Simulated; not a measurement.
# Ba: energies, forces and stress near the listed structure

A set of self-consistent runs on Ba under further strains and shifts, swapped elements, distortions that keep the symmetry, other functionals, to map its energy surface near the listed cell.

Program: an electronic-structure code. Level of theory: DFT PBE, scalar-relativistic, plane waves, PAW. These are calculated values, not measurements.

**1. The structure to begin with**

It takes space group P6/mmm (No. 191, hexagonal). The conventional cell has a = 6.996 Å, b = 6.996 Å, c = 3.909 Å, α = 90.00°, β = 90.00°, γ = 120.00°. Around Ba (site symmetry -6m2) lie 5 Ba at 3.91 to 4.04 Å.

Structure file:

```
CELL_PARAMETERS angstrom
6.99607 0.00000 0.00000
-3.49803 6.05877 0.00000
0.00000 0.00000 3.90939
ATOMIC_POSITIONS crystal
Ba 0.33333 0.66667 0.50000
Ba 0.66667 0.33333 0.50000
```

The structure comes from the Materials Project (structure only).

**2. A change within the space group**

What differs from the listed cell: strain xx, yy, zz, yz, xz, xy = +1.8, +1.8, +7.8, +0.0, +0.0, +0.0 %.

Input file input.yaml:

```yaml
crystal:
  lattice:
    - [7.125144511, 0.0, 0.0]
    - [-3.5625722556, 6.1705561521, 0.0]
    - [0.0, 0.0, 4.216085474]
  atoms:
    - { symbol: Ba, position: [0.33333333, 0.66666667, 0.5] }
    - { symbol: Ba, position: [0.66666667, 0.33333333, 0.5] }
basis:
  ecutwfc: 420
kpoints:
  mp_grid: { grid: [9, 9, 12] }
hamiltonian:
  xc: pbe
scf:
  occupations: { method: gaussian, width: 0.1 }
output:
  forces: true
  stress: true
  eigenvalues: true
```

The run is started by

```
$ dft run input.yaml --threads 1 --pin off --max-ram 1331MiB --backend cpu --events-out ev --progress --plain --runs-dir out
```

Output (excerpt; [...] marks lines left out):

```text
Warning: RAYON_NUM_THREADS=1 ignored (pool sized by the plan → 1); use --threads N
[...]
Pseudopotentials: kind: paw
Pseudopotential: Ba, paw, valence charge 10, recommended cutoff 420 eV (normal), Ba.paw
Functional definition: PBE
[...]
Crystal: 2 atoms, lattice volume = 185.365 Å³
Basis set: ecut = 420 eV, 3621 PW (Γ), exchange–correlation on 96×96×60 points (8 copies of the dense FFT grid, shifted against one another)
Bands: 14, of which v1, the nominal top of the filled ones, is band 10 counted from 1 (9 counted from 0)
Symmetry: 24 space group operations
Space group: P6/mmm (ITA 191), of the structure as read, at distance tolerance 5.7e-5 Å
k-points: 84 of 972
[...]
SCF iter   1: F=—  HF=-11897.567093 eV  |F-HF|=—  |Δ(HF+E_count)|=         —  Δρ=1.36e-3  dr2=3.58e-3  ethr=1.77e-3  ⟨swp⟩=6.4  Hψ=7838  notcnv=0
[...]
SCF iter   7: F=-11897.572002 eV  HF=-11897.572002 eV  |F-HF|=2.71e-8  |Δ(HF+E_count)|=   2.82e-7  Δρ=2.29e-6  dr2=2.70e-8  ethr=5.00e-10  ⟨swp⟩=7.0  Hψ=6495  notcnv=0
[...]
SCF converged after 7 iterations
Free energy (F): -11897.572002 eV
[...]
E sigma→0 (E₀):  -11897.552464 eV
Entropy (-TS):   -0.039077 eV (-19.538 meV/atom)
Fermi energy:    3.163791 eV
[...]
--- Forces (eV/Å), atoms counted from 1 ---
  atom   1  Ba    -0.00000000    -0.00000000     0.00000000
  atom   2  Ba     0.00000000     0.00000000     0.00000000
[...]
--- Stress (GPa, compression-positive) ---
        0.306030       0.000000       0.000000
        0.000000       0.306030       0.000000
        0.000000       0.000000      -1.004165
  P = ⅓ Tr σ = -0.1307 GPa (-1.307 kbar)
--- Band table (eV; the first three rows and the last of 84) ---
  k-point 0: bands = ["-26.2858", "-26.2313", "-11.6286", "-11.6286", "-11.3004", "-11.3004", "-11.1974", "-11.1280", "0.9707", "3.3621", "3.5457", "3.9037", "3.9037", "4.0695"]
[...]
```

It took 22 s on 1 thread of an x86-64 CPU, shared host; peak memory 0.53 GiB.

**3. A change within the space group**

The change: strain xx, yy, zz, yz, xz, xy = +2.5, +2.5, +4.0, +0.0, +0.0, +0.0 %.

input.yaml, as its differences from that of step 2:

```diff
@@ -2,5 +2,5 @@
   lattice:
-    - [7.125144511, 0.0, 0.0]
-    - [-3.5625722556, 6.1705561521, 0.0]
-    - [0.0, 0.0, 4.216085474]
+    - [7.1718082784, 0.0, 0.0]
+    - [-3.5859041392, 6.2109681601, 0.0]
+    - [0.0, 0.0, 4.0662384192]
   atoms:
```

The run is started by

```
$ dft run input.yaml --threads 1 --pin off --max-ram 1331MiB --backend cpu --events-out ev --progress --plain --runs-dir out
```

Output (excerpt; [...] marks lines left out):

```text
Warning: RAYON_NUM_THREADS=1 ignored (pool sized by the plan → 1); use --threads N
[...]
Pseudopotentials: kind: paw
Pseudopotential: Ba, paw, valence charge 10, recommended cutoff 420 eV (normal), Ba.paw
Functional definition: PBE
[...]
Crystal: 2 atoms, lattice volume = 181.126 Å³
Basis set: ecut = 420 eV, 3535 PW (Γ), exchange–correlation on 96×96×60 points (8 copies of the dense FFT grid, shifted against one another)
Bands: 14, of which v1, the nominal top of the filled ones, is band 10 counted from 1 (9 counted from 0)
Symmetry: 24 space group operations
Space group: P6/mmm (ITA 191), of the structure as read, at distance tolerance 5.7e-5 Å
k-points: 84 of 972
[...]
SCF iter   1: F=—  HF=-11897.603368 eV  |F-HF|=—  |Δ(HF+E_count)|=         —  Δρ=1.47e-3  dr2=4.94e-3  ethr=1.77e-3  ⟨swp⟩=6.6  Hψ=7877  notcnv=0
[...]
SCF iter   6: F=-11897.606928 eV  HF=-11897.606928 eV  |F-HF|=9.01e-8  |Δ(HF+E_count)|=   1.31e-6  Δρ=5.35e-6  dr2=6.75e-8  ethr=5.00e-10  ⟨swp⟩=7.2  Hψ=6928  notcnv=0
[...]
SCF converged after 6 iterations
Free energy (F): -11897.606928 eV
[...]
E sigma→0 (E₀):  -11897.588676 eV
Entropy (-TS):   -0.036505 eV (-18.253 meV/atom)
Fermi energy:    3.275436 eV
[...]
--- Forces (eV/Å), atoms counted from 1 ---
  atom   1  Ba     0.00000000    -0.00000000     0.00000000
  atom   2  Ba     0.00000000     0.00000000    -0.00000000
[...]
--- Stress (GPa, compression-positive) ---
        0.144722      -0.000000      -0.000000
       -0.000000       0.144722      -0.000000
       -0.000000      -0.000000      -0.486619
  P = ⅓ Tr σ = -0.0657 GPa (-0.657 kbar)
--- Band table (eV; the first three rows and the last of 84) ---
  k-point 0: bands = ["-26.1066", "-26.0559", "-11.4482", "-11.4482", "-11.1359", "-11.1359", "-10.9496", "-10.8867", "1.0878", "3.4703", "3.5618", "4.0076", "4.0076", "4.1659"]
[...]
```

Run time: 26 s. Hardware: 1 thread of an x86-64 CPU, shared host; peak memory 0.52 GiB.

**4. A change within the space group**

Against the listed cell: strain xx, yy, zz, yz, xz, xy = +0.9, +0.9, +3.9, +0.0, +0.0, +0.0 %.

input.yaml, as its differences from that of step 3:

```diff
@@ -2,5 +2,5 @@
   lattice:
-    - [7.1718082784, 0.0, 0.0]
-    - [-3.5859041392, 6.2109681601, 0.0]
-    - [0.0, 0.0, 4.0662384192]
+    - [7.0581921491, 0.0, 0.0]
+    - [-3.5290960746, 6.1125737059, 0.0]
+    - [0.0, 0.0, 4.0613907712]
   atoms:
```

The run is started by

```
$ dft run input.yaml --threads 1 --pin off --max-ram 1331MiB --backend cpu --events-out ev --progress --plain --runs-dir out
```

Output (excerpt; [...] marks lines left out):

```text
Warning: RAYON_NUM_THREADS=1 ignored (pool sized by the plan → 1); use --threads N
[...]
Pseudopotentials: kind: paw
Pseudopotential: Ba, paw, valence charge 10, recommended cutoff 420 eV (normal), Ba.paw
Functional definition: PBE
[...]
Crystal: 2 atoms, lattice volume = 175.224 Å³
Basis set: ecut = 420 eV, 3415 PW (Γ), exchange–correlation on 96×96×60 points (8 copies of the dense FFT grid, shifted against one another)
Bands: 14, of which v1, the nominal top of the filled ones, is band 10 counted from 1 (9 counted from 0)
Symmetry: 24 space group operations
Space group: P6/mmm (ITA 191), of the structure as read, at distance tolerance 5.6e-5 Å
k-points: 84 of 972
[...]
SCF iter   1: F=—  HF=-11897.596334 eV  |F-HF|=—  |Δ(HF+E_count)|=         —  Δρ=1.40e-3  dr2=3.75e-3  ethr=1.77e-3  ⟨swp⟩=6.4  Hψ=7813  notcnv=0
[...]
SCF iter   7: F=-11897.599955 eV  HF=-11897.599955 eV  |F-HF|=2.67e-8  |Δ(HF+E_count)|=   1.65e-7  Δρ=2.54e-6  dr2=2.34e-8  ethr=5.00e-10  ⟨swp⟩=6.9  Hψ=6331  notcnv=0
[...]
SCF converged after 7 iterations
Free energy (F): -11897.599955 eV
[...]
E sigma→0 (E₀):  -11897.582715 eV
Entropy (-TS):   -0.034480 eV (-17.240 meV/atom)
Fermi energy:    3.446325 eV
[...]
--- Forces (eV/Å), atoms counted from 1 ---
  atom   1  Ba     0.00000000     0.00000000     0.00000000
  atom   2  Ba    -0.00000000    -0.00000000     0.00000000
[...]
--- Stress (GPa, compression-positive) ---
        0.291890      -0.000000       0.000000
        0.000000       0.291890       0.000000
        0.000000       0.000000      -0.584899
  P = ⅓ Tr σ = -0.0004 GPa (-0.004 kbar)
--- Band table (eV; the first three rows and the last of 84) ---
  k-point 0: bands = ["-25.9085", "-25.8471", "-11.2741", "-11.2741", "-10.9165", "-10.9165", "-10.7502", "-10.6761", "1.2487", "3.6316", "3.8056", "4.2009", "4.2009", "4.4132"]
[...]
```

Wall time 25 s (1 thread of an x86-64 CPU, shared host); peak memory 0.51 GiB.

**5. A distortion of lower symmetry**

What differs from the listed cell: strain xx, yy, zz, yz, xz, xy = +2.0, +0.5, +2.0, +0.0, +0.0, +0.0 %; atoms moved by 0.25 Å root mean square, at most 0.25 Å.

Input file input.yaml:

```yaml
crystal:
  lattice:
    - [7.1375275497, 0.0, 0.0]
    - [-3.5687637749, 6.0903986011, 0.0]
    - [0.0, 0.0, 3.9884414876]
  atoms:
    - { symbol: Ba, position: [0.3127020859, 0.6254041819, 0.5] }
    - { symbol: Ba, position: [0.6872979141, 0.3745958181, 0.5] }
basis:
  ecutwfc: 420
kpoints:
  mp_grid: { grid: [6, 6, 10] }
hamiltonian:
  xc: pbe
scf:
  occupations: { method: gaussian, width: 0.1 }
output:
  forces: true
  stress: true
  eigenvalues: true
  populations: true
```

The run is started by

```
$ dft run input.yaml --threads 1 --pin off --max-ram 1331MiB --backend cpu --events-out ev --progress --plain --runs-dir out
```

Output (excerpt; [...] marks lines left out):

```text
Warning: RAYON_NUM_THREADS=1 ignored (pool sized by the plan → 1); use --threads N
[...]
Pseudopotentials: kind: paw
Pseudopotential: Ba, paw, valence charge 10, recommended cutoff 420 eV (normal), Ba.paw
Functional definition: PBE
[...]
Crystal: 2 atoms, lattice volume = 173.379 Å³
Basis set: ecut = 420 eV, 3407 PW (Γ), exchange–correlation on 96×96×54 points (8 copies of the dense FFT grid, shifted against one another)
Bands: 14, of which v1, the nominal top of the filled ones, is band 10 counted from 1 (9 counted from 0)
Symmetry: 8 space group operations
Space group: Cmmm (ITA 65), of the structure as read, at distance tolerance 5.6e-5 Å
k-points: 78 of 360
[...]
SCF iter   1: F=—  HF=-11897.576700 eV  |F-HF|=—  |Δ(HF+E_count)|=         —  Δρ=1.79e-3  dr2=2.02e-2  ethr=1.77e-3  ⟨swp⟩=6.6  Hψ=7306  notcnv=0
[...]
SCF iter   7: F=-11897.576884 eV  HF=-11897.576884 eV  |F-HF|=1.12e-8  |Δ(HF+E_count)|=   4.75e-7  Δρ=3.28e-6  dr2=5.48e-8  ethr=5.00e-10  ⟨swp⟩=6.9  Hψ=5987  notcnv=0
[...]
SCF converged after 7 iterations
Free energy (F): -11897.576884 eV
[...]
E sigma→0 (E₀):  -11897.562449 eV
Entropy (-TS):   -0.028870 eV (-14.435 meV/atom)
Fermi energy:    3.517147 eV
[...]
--- Forces (eV/Å), atoms counted from 1 ---
  atom   1  Ba    -0.00000000     0.12565624     0.00000000
  atom   2  Ba     0.00000000    -0.12565624     0.00000000
[...]
--- Stress (GPa, compression-positive) ---
        1.174350       0.000000      -0.000000
        0.000000      -0.669950       0.000000
       -0.000000       0.000000      -0.055937
  P = ⅓ Tr σ = 0.1495 GPa (1.495 kbar)
--- Band table (eV; the first three rows and the last of 78) ---
  k-point 0: bands = ["-25.8385", "-25.7621", "-11.3427", "-11.0980", "-10.9578", "-10.6893", "-10.6391", "-10.5532", "1.3179", "3.6357", "3.8197", "4.0105", "4.1682", "4.4891"]
[...]
--- Löwdin populations: 2 sites ---
  site symbol       q [e]
     0     Ba      9.1182
     1     Ba      9.1182
  spilling = 0.088179 (of n_electrons = 20.000000)
```

Wall time 27 s (1 thread of an x86-64 CPU, shared host); peak memory 0.49 GiB.

By site:

```csv
atom,Löwdin electrons
Ba1,9.12
Ba2,9.12
```

The Löwdin counts miss 1.76 of the 20 electrons, which the atomic orbitals do not span, so they are no charges.

Sizes of the forces (eV/Å): Ba1 0.13, Ba2 0.13.

**6. Another functional, on a distorted cell: r2SCAN**

Against the listed cell: strain xx, yy, zz, yz, xz, xy = +1.5, +1.5, +1.5, +0.0, +0.0, +0.0 %.

Input file input.yaml:

```yaml
crystal:
  lattice:
    - [7.0982096528, 0.0, 0.0]
    - [-3.5491048264, 6.1472298807, 0.0]
    - [0.0, 0.0, 3.9664706958]
  atoms:
    - { symbol: Ba, position: [0.33333333, 0.66666667, 0.5] }
    - { symbol: Ba, position: [0.66666667, 0.33333333, 0.5] }
basis:
  ecutwfc: 500
kpoints:
  mp_grid: { grid: [9, 9, 12] }
hamiltonian:
  xc: r2scan
scf:
  occupations: { method: gaussian, width: 0.1 }
output:
  forces: true
  stress: true
  eigenvalues: true
```

The run is started by

```
$ dft run input.yaml --threads 1 --pin off --max-ram 1331MiB --backend cpu --events-out ev --progress --plain --runs-dir out
```

Output (excerpt; [...] marks lines left out):

```text
Warning: RAYON_NUM_THREADS=1 ignored (pool sized by the plan → 1); use --threads N
[...]
Pseudopotentials: kind: paw
Pseudopotential: Ba, paw, valence charge 10, recommended cutoff 500 eV (meta_gga), Ba.paw
Functional definition: r2SCAN
[...]
Crystal: 2 atoms, lattice volume = 173.074 Å³
Basis set: ecut = 500 eV, 4401 PW (Γ), exchange–correlation on 216×216×120 points (64 copies of the dense FFT grid, shifted against one another)
Bands: 14, of which v1, the nominal top of the filled ones, is band 10 counted from 1 (9 counted from 0)
Symmetry: 24 space group operations
Space group: P6/mmm (ITA 191), of the structure as read, at distance tolerance 5.6e-5 Å
k-points: 84 of 972
[...]
SCF iter   1: F=—  HF=-11927.322658 eV  |F-HF|=—  |Δ(HF+E_count)|=         —  Δρ=3.57e-3  dr2=4.18e-2  dr2_τ=2.47e-3  ethr=1.77e-3  ⟨swp⟩=6.7  Hψ=7988  notcnv=0
[...]
SCF iter   9: F=-11927.429841 eV  HF=-11927.429841 eV  |F-HF|=4.52e-9  |Δ(HF+E_count)|=   3.23e-8  Δρ=1.83e-6  dr2=4.04e-8  dr2_τ=9.84e-11  ethr=5.00e-10  ⟨swp⟩=5.2  Hψ=4774  notcnv=0
[...]
SCF converged after 9 iterations
Free energy (F): -11927.429841 eV
[...]
E sigma→0 (E₀):  -11927.414758 eV
Entropy (-TS):   -0.030166 eV (-15.083 meV/atom)
Fermi energy:    3.575357 eV
[...]
--- Forces (eV/Å), atoms counted from 1 ---
  atom   1  Ba     0.00000000    -0.00000000     0.00000000
  atom   2  Ba     0.00000000     0.00000000     0.00000000
[...]
--- Stress (GPa, compression-positive) ---
        0.129688       0.000000       0.000000
        0.000000       0.129688       0.000000
        0.000000       0.000000      -0.489098
  P = ⅓ Tr σ = -0.0766 GPa (-0.766 kbar)
--- Band table (eV; the first three rows and the last of 84) ---
  k-point 0: bands = ["-26.8187", "-26.7578", "-11.7958", "-11.7958", "-11.4490", "-11.4490", "-11.1941", "-11.1210", "1.3212", "3.9768", "4.1266", "4.3887", "4.3887", "4.5989"]
[...]
```

Wall time 56 s (1 thread of an x86-64 CPU, shared host); peak memory 0.89 GiB.

(Part 1 of 2 ends here.)
